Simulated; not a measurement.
# CH₇SSi₂ radical: one molecule under many settings

Aim: run CH₇SSi₂ radical under a spread of inputs, and see what each costs and gives.

The runs use an electronic-structure code, Gaussian basis; the settings change from run to run.

## Step 1: The relaxed structure

The geometry comes from an earlier relaxation with PBE0-D4 in a triple-zeta def2 set; it is a stationary point, not always the lowest conformer.

11 atoms, charge 0, spin multiplicity 2.

Atoms are counted from 1 here; the program's logs count them from 0.

Bond lengths: C1–Si2 1.862 Å, C1–H5 1.092 Å, C1–H6 1.093 Å, C1–H7 1.092 Å, Si2–S3 2.150 Å, Si2–H8 1.486 Å, Si2–H9 1.488 Å, S3–Si4 2.126 Å, Si4–H10 1.488 Å, Si4–H11 1.492 Å. Angles: Si2–C1–H5 110.8°, Si2–C1–H6 110.1°, Si2–C1–H7 110.7°, H5–C1–H6 108.5°, H5–C1–H7 108.4°, H6–C1–H7 108.2°, C1–Si2–S3 107.8°, C1–Si2–H8 111.0°, C1–Si2–H9 111.6°, S3–Si2–H8 109.4°, S3–Si2–H9 108.6°, H8–Si2–H9 108.3°, Si2–S3–Si4 97.8°, S3–Si4–H10 106.7°, S3–Si4–H11 111.5°, H10–Si4–H11 110.5°.

## Step 2: BHLYP/x2c-TZVPPall

This run has D3(BJ) with three-body dispersion, relativity set to scalar.

Contents of in.yaml:

```yaml
crystal:
  periodic: [false, false, false]
  atoms:
    - {symbol: C, position_ang: [-0.815545, 1.899069, 0.492536]}
    - {symbol: Si, position_ang: [-0.561366, 0.232778, -0.299283]}
    - {symbol: S, position_ang: [1.541790, -0.208794, -0.237165]}
    - {symbol: Si, position_ang: [1.406298, -2.306184, -0.555383]}
    - {symbol: H, position_ang: [-0.489393, 1.886204, 1.534292]}
    - {symbol: H, position_ang: [-1.873534, 2.171986, 0.463747]}
    - {symbol: H, position_ang: [-0.249475, 2.668226, -0.037156]}
    - {symbol: H, position_ang: [-1.024520, 0.236660, -1.711135]}
    - {symbol: H, position_ang: [-1.292304, -0.838225, 0.430084]}
    - {symbol: H, position_ang: [2.800580, -2.825879, -0.584766]}
    - {symbol: H, position_ang: [0.622871, -2.972743, 0.524731]}
basis:
  gaussian: {orbitals: x2c-TZVPPall}
magnetization: {spin_polarized: true, initial_magnetization: 1}
hamiltonian: {xc: {name: BHLYP}, dispersion: d3bjatm, pseudopotentials: {relativity: scalar}}
```

The run is started by

```console
$ dft run in.yaml --threads 2 --pin off --events-out ev --progress --plain --max-ram 32768MiB --backend cpu
```

The log of the run:

```text
Functional definition: BHLYP
  name "BHLYP"
  cite "Becke, J. Chem. Phys. 98, 1372 (1993) doi:10.1063/1.464304"
  cite "Becke, Phys. Rev. A 38, 3098 (1988) doi:10.1103/PhysRevA.38.3098"
  cite "Lee, Yang & Parr, Phys. Rev. B 37, 785 (1988) doi:10.1103/PhysRevB.37.785"
  parameter a = 0.5
  exchange = (1 - a)*b88_x + a*exact_x
  correlation = lyp_c
1598 factors; their error is unknown
mean field evaluation 1: about -27801.8991 eV, gradient 2.8e1 eV
mean field evaluation 2: about -27802.9306 eV, gradient 2.3e1 eV
mean field evaluation 4: about -27805.5704 eV, gradient 9.2e-1 eV
mean field evaluation 8: about -27805.7058 eV, gradient 2.2e-1 eV
mean field evaluation 16: about -27805.7060 eV, gradient 8.5e-5 eV
mean field -27805.70597538 eV, -1021.8408472108 hartree, gradient 3.7e-5 eV, S^2 0.753991; 0 other end points of the search recorded, 0 dependent functions left out
reference -27805.70617845 eV, -1021.8408546736 hartree; 29, 28 occupied and 226, 227 virtual orbitals, 1598 factors
Total energy: -27806.17039793 eV, -1021.8579144246 hartree
Relativity: scalar
```

It took 14 s on 2 threads of AMD EPYC 7R13, shared host; peak memory 0.97 GiB.

⟨S²⟩ 0.754.

## Step 3: revPBE/aug-cc-pVTZ

Set apart from the defaults: D3(BJ) with three-body dispersion, the search for lower states set to light.

Edit in.yaml of step 2 so:

```diff
@@ -15,4 +15,6 @@
 basis:
-  gaussian: {orbitals: x2c-TZVPPall}
+  gaussian: {orbitals: aug-cc-pVTZ}
 magnetization: {spin_polarized: true, initial_magnetization: 1}
-hamiltonian: {xc: {name: BHLYP}, dispersion: d3bjatm, pseudopotentials: {relativity: scalar}}
+hamiltonian: {xc: {name: revPBE}, dispersion: d3bjatm}
+scf: {lower_state_search: light}
+output: {forces: true}
```

The run is started by

```console
$ dft run in.yaml --threads 2 --pin off --events-out ev --progress --plain --max-ram 32768MiB --backend cuda --devices 0, --max-vram 18GiB
```

The log of the run, shortened:

```text
Functional definition: revPBE
  name "revPBE"
  cite "Zhang & Yang, Phys. Rev. Lett. 80, 890 (1998) doi:10.1103/PhysRevLett.80.890"
  cite "Perdew, Burke & Ernzerhof, Phys. Rev. Lett. 77, 3865 (1996) doi:10.1103/PhysRevLett.77.3865"
[...]
1650 factors; their error is unknown
[...]
mean field -27738.01562659 eV, -1019.3532727747 hartree, gradient 3.0e-5 eV, S^2 0.752976; 0 other end points of the search recorded, 0 dependent functions left out
[...]
reference -27738.01574010 eV, -1019.3532769465 hartree; 29, 28 occupied and 328, 329 virtual orbitals, 1650 factors
Total energy: -27738.71118192 eV, -1019.3788339618 hartree
Atom 0 at    -0.815545     1.899069     0.492536 Å, force    -0.022787     0.164310     0.081455 eV/Å
Atom 1 at    -0.561366     0.232778    -0.299283 Å, force    -0.197969    -0.111729    -0.069250 eV/Å
Atom 2 at     1.541790    -0.208794    -0.237165 Å, force     0.446164     0.342284     0.074731 eV/Å
Atom 3 at     1.406298    -2.306184    -0.555383 Å, force    -0.124697    -0.263365    -0.264939 eV/Å
Atom 4 at    -0.489393     1.886204     1.534292 Å, force     0.065820     0.002588     0.209730 eV/Å
Atom 5 at    -1.873534     2.171986     0.463747 Å, force    -0.216197     0.059216    -0.005035 eV/Å
Atom 6 at    -0.249475     2.668226    -0.037156 Å, force     0.114798     0.158395    -0.103190 eV/Å
Atom 7 at    -1.024520     0.236660    -1.711135 Å, force    -0.065839    -0.005776    -0.219625 eV/Å
Atom 8 at    -1.292304    -0.838225     0.430084 Å, force    -0.108058    -0.160389     0.106799 eV/Å
Atom 9 at     2.800580    -2.825879    -0.584766 Å, force     0.236096    -0.082516     0.007670 eV/Å
Atom 10 at     0.622871    -2.972743     0.524731 Å, force    -0.127333    -0.103016     0.181654 eV/Å
Dipole moment:    -0.224023     0.166527     0.082303 e Å
```

It took 12 s on 1 × H100 (card shared with other runs) with 2 threads of AMD EPYC 7R13, shared host; peak host memory 0.92 GiB.

Largest force 0.567 eV/Å, dipole 1.40 D, ⟨S²⟩ 0.753.

## Step 4: r2SCANh/cc-pVDZ

Set apart from the defaults: multiplicity 4, atoms shaken by 0.08 Å, D3(BJ) dispersion.

Contents of in.yaml:

```yaml
crystal:
  periodic: [false, false, false]
  atoms:
    - {symbol: C, position_ang: [-0.944925, 1.816559, 0.416880]}
    - {symbol: Si, position_ang: [-0.517222, 0.243371, -0.362498]}
    - {symbol: S, position_ang: [1.525409, -0.161482, -0.193730]}
    - {symbol: Si, position_ang: [1.363437, -2.255210, -0.516524]}
    - {symbol: H, position_ang: [-0.510722, 1.728962, 1.625865]}
    - {symbol: H, position_ang: [-1.946482, 2.107237, 0.493497]}
    - {symbol: H, position_ang: [-0.281279, 2.603265, 0.093027]}
    - {symbol: H, position_ang: [-1.101944, 0.166282, -1.684975]}
    - {symbol: H, position_ang: [-1.379714, -0.837062, 0.374933]}
    - {symbol: H, position_ang: [2.700051, -2.931989, -0.642202]}
    - {symbol: H, position_ang: [0.723272, -2.912231, 0.513269]}
basis:
  gaussian: {orbitals: cc-pVDZ}
magnetization: {spin_polarized: true, initial_magnetization: 3}
hamiltonian: {xc: {name: r2SCANh}, dispersion: d3bj}
output: {forces: true}
```

The run is started by

```console
$ dft run in.yaml --threads 2 --pin off --events-out ev --progress --plain --max-ram 32768MiB --backend cpu
```

The log of the run, shortened:

```text
Warning: the engine holds no damping parameters fitted to this dispersion correction and functional, so the run takes those fitted to r2scanh beside the three-body term, which d3bj leaves out (hamiltonian.dispersion, under Limitations)
Functional definition: r2SCANh
  name "r2SCANh"
  cite "Bursch, Neugebauer, Ehlert & Grimme, J. Chem. Phys. 156, 134105 (2022) doi:10.1063/5.0086040"
  cite "Furness, Kaplan, Ning, Perdew & Sun, J. Phys. Chem. Lett. 11, 8208 (2020) doi:10.1021/acs.jpclett.0c02405"
  cite "Furness, Kaplan, Ning, Perdew & Sun, J. Phys. Chem. Lett. 11, 9248 (2020) doi:10.1021/acs.jpclett.0c03077"
  parent r2scan
[...]
991 factors; integrals over basis functions are off by at most 1.2e-3 eV
[...]
mean field -27731.95869267 eV, -1019.1306845589 hartree, gradient 3.5e-5 eV, S^2 3.760555; 7 other end points of the search recorded, 0 dependent functions left out
[...]
reference -27731.95870526 eV, -1019.1306850216 hartree; 30, 27 occupied and 73, 76 virtual orbitals, 991 factors
[...]
Atom 0 at    -0.944925     1.816559     0.416880 Å, force     3.071440     0.189357     4.552580 eV/Å
Atom 1 at    -0.517222     0.243371    -0.362498 Å, force    -2.176333     0.159513     0.393528 eV/Å
Atom 2 at     1.525409    -0.161482    -0.193730 Å, force     1.038545     4.136692     0.890640 eV/Å
Atom 3 at     1.363437    -2.255210    -0.516524 Å, force     2.045311    -4.052163    -2.286431 eV/Å
Atom 4 at    -0.510722     1.728962     1.625865 Å, force    -1.398645     0.041589    -3.158576 eV/Å
Atom 5 at    -1.946482     2.107237     0.493497 Å, force    -2.048283     0.602913     0.015160 eV/Å
Atom 6 at    -0.281279     2.603265     0.093027 Å, force     0.009909     0.698320    -0.555777 eV/Å
Atom 7 at    -1.101944     0.166282    -1.684975 Å, force    -0.072426    -0.245876    -1.201767 eV/Å
Atom 8 at    -1.379714    -0.837062     0.374933 Å, force     1.014715     0.183036    -0.247172 eV/Å
Atom 9 at     2.700051    -2.931989    -0.642202 Å, force    -0.068652    -0.449505    -0.480047 eV/Å
Atom 10 at     0.723272    -2.912231     0.513269 Å, force    -1.415581    -1.263875     2.077862 eV/Å
Dipole moment:    -0.198664     0.580944     0.097284 e Å
```

Wall time 16 s (2 threads of AMD EPYC 7R13, shared host).

Largest force 5.495 eV/Å, dipole 2.99 D, ⟨S²⟩ 3.761.

## Step 5: CCSD/cc-pVTZ-DK

This run has coordinates scaled by 0.92.

Contents of in.yaml:

```yaml
crystal:
  periodic: [false, false, false]
  atoms:
    - {symbol: C, position_ang: [-0.750301, 1.747144, 0.453133]}
    - {symbol: Si, position_ang: [-0.516457, 0.214156, -0.275340]}
    - {symbol: S, position_ang: [1.418447, -0.192091, -0.218192]}
    - {symbol: Si, position_ang: [1.293794, -2.121690, -0.510952]}
    - {symbol: H, position_ang: [-0.450242, 1.735307, 1.411548]}
    - {symbol: H, position_ang: [-1.723651, 1.998227, 0.426647]}
    - {symbol: H, position_ang: [-0.229517, 2.454768, -0.034184]}
    - {symbol: H, position_ang: [-0.942559, 0.217728, -1.574244]}
    - {symbol: H, position_ang: [-1.188919, -0.771167, 0.395677]}
    - {symbol: H, position_ang: [2.576534, -2.599808, -0.537985]}
    - {symbol: H, position_ang: [0.573041, -2.734923, 0.482752]}
basis:
  gaussian: {orbitals: cc-pVTZ-DK}
magnetization: {spin_polarized: true, initial_magnetization: 1}
hamiltonian: {xc: {name: HF}}
correlation: {method: ccsd}
```

The run is started by

```console
$ dft run in.yaml --threads 2 --pin off --events-out ev --progress --plain --max-ram 32768MiB --backend cuda --devices 0, --max-vram 18GiB
```

The log of the run, shortened:

```text
Functional definition: HF
  name "HF"
  cite "Fock, Z. Phys. 61, 126 (1930) doi:10.1007/BF01340294"
  parent pbe
[...]
1289 factors; integrals over basis functions are off by at most 1.3e-3 eV
[...]
mean field -27745.98324081 eV, -1019.6460771969 hartree, gradient 6.6e-6 eV, S^2 0.756888; 0 other end points of the search recorded, 0 dependent functions left out
16 core orbitals not correlated: weight in the atoms' cores, before any rotation towards them, 1.000 or more for the frozen orbitals, at most 0.000 for the correlated occupied ones
reference -27745.98324081 eV, -1019.6460771969 hartree; 13, 12 occupied and 201, 202 virtual orbitals, 1289 factors
second order -16.03040596 eV of doubles, -0.00000000 eV of singles
cycle   1  -17.13151128 eV  change    -1.1e0 eV  update   8.7e-2
[...]
cycle  10  -17.64096664 eV  change    2.7e-5 eV  update   2.5e-5
Total energy: -27763.62420745 eV, -1020.2943707633 hartree
Relativity: scalar
```

It took 21 s on 1 × H100 (card shared with other runs) with 2 threads of AMD EPYC 7R13, shared host; peak host memory 0.79 GiB.

⟨S²⟩ 0.757, T1 0.013.

## Step 6: r2SCAN/def2-TZVPP

Set apart from the defaults: D4 dispersion.

Contents of in.yaml:

```yaml
crystal:
  periodic: [false, false, false]
  atoms:
    - {symbol: C, position_ang: [-0.815545, 1.899069, 0.492536]}
    - {symbol: Si, position_ang: [-0.561366, 0.232778, -0.299283]}
    - {symbol: S, position_ang: [1.541790, -0.208794, -0.237165]}
    - {symbol: Si, position_ang: [1.406298, -2.306184, -0.555383]}
    - {symbol: H, position_ang: [-0.489393, 1.886204, 1.534292]}
    - {symbol: H, position_ang: [-1.873534, 2.171986, 0.463747]}
    - {symbol: H, position_ang: [-0.249475, 2.668226, -0.037156]}
    - {symbol: H, position_ang: [-1.024520, 0.236660, -1.711135]}
    - {symbol: H, position_ang: [-1.292304, -0.838225, 0.430084]}
    - {symbol: H, position_ang: [2.800580, -2.825879, -0.584766]}
    - {symbol: H, position_ang: [0.622871, -2.972743, 0.524731]}
basis:
  gaussian: {orbitals: def2-TZVPP}
magnetization: {spin_polarized: true, initial_magnetization: 1}
hamiltonian: {xc: {name: r2SCAN}, dispersion: d4}
```

The run is started by

```console
$ dft run in.yaml --threads 2 --pin off --events-out ev --progress --plain --max-ram 32768MiB --backend cpu
```

The log of the run:

```text
Functional definition: r2SCAN
  name "r2SCAN"
  cite "Furness, Kaplan, Ning, Perdew & Sun, J. Phys. Chem. Lett. 11, 8208 (2020) doi:10.1021/acs.jpclett.0c02405"
  cite "Furness, Kaplan, Ning, Perdew & Sun, J. Phys. Chem. Lett. 11, 9248 (2020) doi:10.1021/acs.jpclett.0c03077"
  parent r2scan
  parameter k0 = 0.174
  parameter k1 = 0.065
  parameter a1 = 4.9479
  exchange = r2scan_x(k0 = k0, k1 = k1, a1 = a1)
  correlation = r2scan_c
1453 factors; their error is unknown
mean field evaluation 1: about -27733.4780 eV, gradient 3.9e1 eV
mean field evaluation 2: about -27728.2505 eV, gradient 4.7e1 eV
mean field evaluation 4: about -27740.6218 eV, gradient 3.1e0 eV
mean field evaluation 8: about -27740.6730 eV, gradient 1.1e-1 eV
mean field evaluation 16: about -27740.6298 eV, gradient 2.3e-4 eV
mean field -27740.62978082 eV, -1019.4493411711 hartree, gradient 9.0e-5 eV, S^2 0.754667; 0 other end points of the search recorded, 0 dependent functions left out
reference -27740.62979782 eV, -1019.4493417958 hartree; 29, 28 occupied and 226, 227 virtual orbitals, 1453 factors
Total energy: -27740.69872982 eV, -1019.4518749999 hartree
```

Run time: 13 s. Hardware: 2 threads of AMD EPYC 7R13, shared host.

⟨S²⟩ 0.755.

[end of part 1 of 2]
